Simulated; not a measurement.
**The first electron to leave Ir⁹⁺**

Aim: remove one electron from each of the outer sub-shells of Ir⁹⁺ ([Xe] 4f14) in turn, let the ion relax, and find the cheapest removal. The parent's configuration is the lowest that an earlier search found at this level.

Program: a radial shooting solver on a logarithmic mesh, Libxc functionals. Level of theory: Dirac Kohn-Sham, BLYP, spin-unpolarised, spherical densities, finite nucleus. These are calculated values, not measurements, unless marked.

3 further runs of the same task are left out: 3 set aside as unsound or not needed.

### 1 The atom as given

* element: iridium (Z = 77)
* charge: +9
* electrons: 68
* configuration: [Xe] 4f14
* nuclear rms radius: 5.4032 fm

In the logs a row gives level, spin channel, occupation and eigenvalue; Etot, Ekin, Encl (electron-nucleus), Eh (Hartree) and Exc are energies, all in hartree; err is the last residual, it the number of iterations.

A shell typed twice in an input gives the lower j, then the higher j.

### 2 The parent, Ir⁹⁺

The parent was computed earlier with the same settings: E = -17835.524946 hartree. Its outer levels (eV):

```tsv
level	occupation	energy (eV)
4p3/2	4	-613.96
4d3/2	4	-440.79
4d5/2	6	-425.09
5s1/2	2	-233.47
4f5/2	6	-204.36
4f7/2	8	-201.18
5p1/2	2	-198.55
5p3/2	4	-182.73
```

### 3 Remove 5p3/2: [Kr] 4d10 4f14 5s2 5p(1/2: 2, 3/2: 3)

Input:

```text
Z 77
configuration [Kr] 4d10 4f14 5s2 5p2 5p3
relativity Dirac
functional b88,lyp
spin unpolarised
j_filling energy
nucleus finite rms 5.4032 fm
c 137.035999084
```

Standard output:

```text
1s1/2   1   2.0000       -2798.82943702
2s1/2   1   2.0000        -494.40730457
2p1/2   1   2.0000        -474.02858635
2p3/2   1   4.0000        -414.19732415
3s1/2   1   2.0000        -120.29926668
3p1/2   1   2.0000        -111.13711444
3p3/2   1   4.0000         -98.03190761
3d3/2   1   4.0000         -82.68198715
3d5/2   1   6.0000         -79.84816494
4s1/2   1   2.0000         -30.42389587
4p1/2   1   2.0000         -26.55036475
4p3/2   1   4.0000         -23.44495329
4d3/2   1   4.0000         -17.07978189
4d5/2   1   6.0000         -16.50191607
4f5/2   1   6.0000          -8.38187562
4f7/2   1   8.0000          -8.26440537
5s1/2   1   2.0000          -9.37711783
5p1/2   1   2.0000          -8.07586641
5p3/2   1   3.0000          -7.47292438
Etot -17828.432152113834
Ekin 20310.234495458837
Encl -44323.15477148392
Eh 6528.614948847978
Exc -344.12682493673253
err 2.072973226819889e-09
it 16
```

E − E(parent) = 193.00 eV.

### 4 Remove 5p1/2: [Kr] 4d10 4f14 5s2 5p(1/2: 1, 3/2: 4)

Input: that of step 3 with these lines changed.

```diff
@@ -1,3 +1,3 @@
 Z 77
-configuration [Kr] 4d10 4f14 5s2 5p2 5p3
+configuration [Kr] 4d10 4f14 5s2 5p1 5p4
 relativity Dirac
```

Standard output:

```text
1s1/2   1   2.0000       -2798.88937285
2s1/2   1   2.0000        -494.45522390
2p1/2   1   2.0000        -474.07744648
2p3/2   1   4.0000        -414.24520099
3s1/2   1   2.0000        -120.34287954
3p1/2   1   2.0000        -111.18094372
3p3/2   1   4.0000         -98.07537350
3d3/2   1   4.0000         -82.72564863
3d5/2   1   6.0000         -79.89171741
4s1/2   1   2.0000         -30.46615062
4p1/2   1   2.0000         -26.59253728
4p3/2   1   4.0000         -23.48696289
4d3/2   1   4.0000         -17.12129624
4d5/2   1   6.0000         -16.54329929
4f5/2   1   6.0000          -8.42152228
4f7/2   1   8.0000          -8.30392045
5s1/2   1   2.0000          -9.40348997
5p1/2   1   1.0000          -8.10020496
5p3/2   1   4.0000          -7.49482544
Etot -17827.827990372207
Ekin 20308.109534379386
Encl -44317.71055120393
Eh 6525.8293507234175
Exc -344.0563242710854
err 2.1788235923848537e-09
it 16
```

E − E(parent) = 209.44 eV.

### 5 Remove 4f7/2: [Xe] 4f(5/2: 6, 7/2: 7)

Input: that of step 4 with these lines changed.

```diff
@@ -1,3 +1,3 @@
 Z 77
-configuration [Kr] 4d10 4f14 5s2 5p1 5p4
+configuration [Xe] 4f6 4f7
 relativity Dirac
```

Standard output:

```text
1s1/2   1   2.0000       -2799.19130408
2s1/2   1   2.0000        -494.83718175
2p1/2   1   2.0000        -474.44372062
2p3/2   1   4.0000        -414.62189519
3s1/2   1   2.0000        -120.80323257
3p1/2   1   2.0000        -111.63699221
3p3/2   1   4.0000         -98.53517753
3d3/2   1   4.0000         -83.17859165
3d5/2   1   6.0000         -80.34656809
4s1/2   1   2.0000         -30.85699579
4p1/2   1   2.0000         -26.97985909
4p3/2   1   4.0000         -23.85338482
4d3/2   1   4.0000         -17.48038780
4d5/2   1   6.0000         -16.89571516
4f5/2   1   6.0000          -8.76195498
4f7/2   1   7.0000          -8.64078951
5s1/2   1   2.0000          -9.52918348
5p1/2   1   2.0000          -8.21156176
5p3/2   1   4.0000          -7.59072308
Etot -17827.512686989707
Ekin 20310.42443790086
Encl -44296.38202014656
Eh 6501.857335446108
Exc -343.4124401901155
err 4.114801053069116e-09
it 16
```

E − E(parent) = 218.02 eV.

### 6 Remove 4f5/2: [Xe] 4f(5/2: 5, 7/2: 8)

Input: that of step 5 with these lines changed.

```diff
@@ -1,3 +1,3 @@
 Z 77
-configuration [Xe] 4f6 4f7
+configuration [Xe] 4f5 4f8
 relativity Dirac
```

Standard output:

```text
1s1/2   1   2.0000       -2799.20430507
2s1/2   1   2.0000        -494.85103560
2p1/2   1   2.0000        -474.45740267
2p3/2   1   4.0000        -414.63568140
3s1/2   1   2.0000        -120.81575972
3p1/2   1   2.0000        -111.64974509
3p3/2   1   4.0000         -98.54749570
3d3/2   1   4.0000         -83.19162289
3d5/2   1   6.0000         -80.35950059
4s1/2   1   2.0000         -30.86262696
4p1/2   1   2.0000         -26.98545255
4p3/2   1   4.0000         -23.85832270
4d3/2   1   4.0000         -17.48526332
4d5/2   1   6.0000         -16.90040357
4f5/2   1   5.0000          -8.76659122
4f7/2   1   8.0000          -8.64532484
5s1/2   1   2.0000          -9.53022874
5p1/2   1   2.0000          -8.21248593
5p3/2   1   4.0000          -7.59151672
Etot -17827.391471073202
Ekin 20310.078921974768
Encl -44295.40355885233
Eh 6501.329902135805
Exc -343.3967363314414
err 4.089932362438081e-09
it 16
```

E − E(parent) = 221.32 eV.

### 7 Summary of results

```tsv
case	final configuration	Δ-SCF (eV)	−ε of the level emptied (eV)
remove 5p3/2	[Kr] 4d10 4f14 5s2 5p(1/2: 2, 3/2: 3)	193.00	182.73
remove 5p1/2	[Kr] 4d10 4f14 5s2 5p(1/2: 1, 3/2: 4)	209.44	198.55
remove 4f7/2	[Xe] 4f(5/2: 6, 7/2: 7)	218.02	201.18
remove 4f5/2	[Xe] 4f(5/2: 5, 7/2: 8)	221.32	204.36
```

**Reading.** Removal from 5p3/2 costs least (193.00 eV), ahead of 5p1/2 (209.44 eV). 5p3/2 is also the highest occupied level of the parent. NIST lists 195 eV (semi-empirical), between the same two configurations. Spin polarisation and multiplet splitting are left out, so open shells lie too high by an amount that depends on their filling.

Cost: 5 timed runs behind this needed 0.2 s of wall time each, on one thread (processor not recorded).
